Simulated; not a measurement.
# TiNi: the cost of one run

Computed with an electronic-structure code (DFT PBE, scalar-relativistic, plane waves, PAW, unless a step's input says otherwise).

1 further run of the same task is left out (set aside as unsound or not needed).

## (1) Starting point

It takes space group Pm-3m (No. 221, cubic). Conventional cell: a = 3.011 Å, b = 3.011 Å, c = 3.011 Å, α = 90.00°, β = 90.00°, γ = 90.00°. Around Ti (site symmetry m-3m) lie 8 Ni at 2.61 Å. Around Ni (site symmetry m-3m) lie 8 Ti at 2.61 Å.

Coordinates:

```
CELL_PARAMETERS angstrom
3.01129 0.00000 0.00000
0.00000 3.01129 0.00000
0.00000 0.00000 3.01129
ATOMIC_POSITIONS crystal
Ti 0.50000 0.50000 0.50000
Ni 0.00000 0.00000 0.00000
```

It goes back to an entry of the Materials Project, which need not be the stable form.

This cell was relaxed beforehand with the same method: volume 13.65 Å³/atom, gap on the mesh none (metal).

## (2) Electronic structure at the relaxed geometry

Contents of input.yaml:

```yaml
crystal:
  lattice:
    - [3.0112878937, 0.0, 0.0]
    - [0.0, 3.0112878937, 0.0]
    - [0.0, 0.0, 3.0112878937]
  atoms:
    - { symbol: Ti, position: [0.5, 0.5, 0.5] }
    - { symbol: Ni, position: [0.0, 0.0, 0.0] }
basis:
  ecutwfc: 420
kpoints:
  mp_grid: { grid: [14, 14, 14] }
  band_path:
    path:
      - [[0.0, 0.0, 0.0], [0.0, 0.5, 0.0], [0.5, 0.5, 0.0], [0.0, 0.0, 0.0], [0.5, 0.5, 0.5], [0.0, 0.5, 0.0]]
      - [[0.5, 0.5, 0.5], [0.5, 0.5, 0.0]]
    npoints: 14
hamiltonian:
  xc: pbe
scf:
  occupations: { method: gaussian, width: 0.1 }
  n_extra_bands: 6
output:
  forces: true
  stress: true
  eigenvalues: true
  populations: true
  dos: { projected: true, de: 0.02, nscf_kmesh: { grid: [21, 21, 21] } }
  bader: true
  write_density: true
  write_potential: true
  elf: true
  volumetric_format: npy
checkpoint:
  read: start.run
  write: ck
  compress: false
  write_wavefunctions: false
  write_every: 100000
```

On the command line:

```sh
dft run input.yaml --threads 1 --pin off --max-ram 2560MiB --backend cpu --events-out ev --progress --plain --runs-dir out
```

What time and memory should one allow on 1 thread of AMD EPYC 7R43 (Zen 3), shared host?

About 26 s, with a peak of 0.51 GiB.
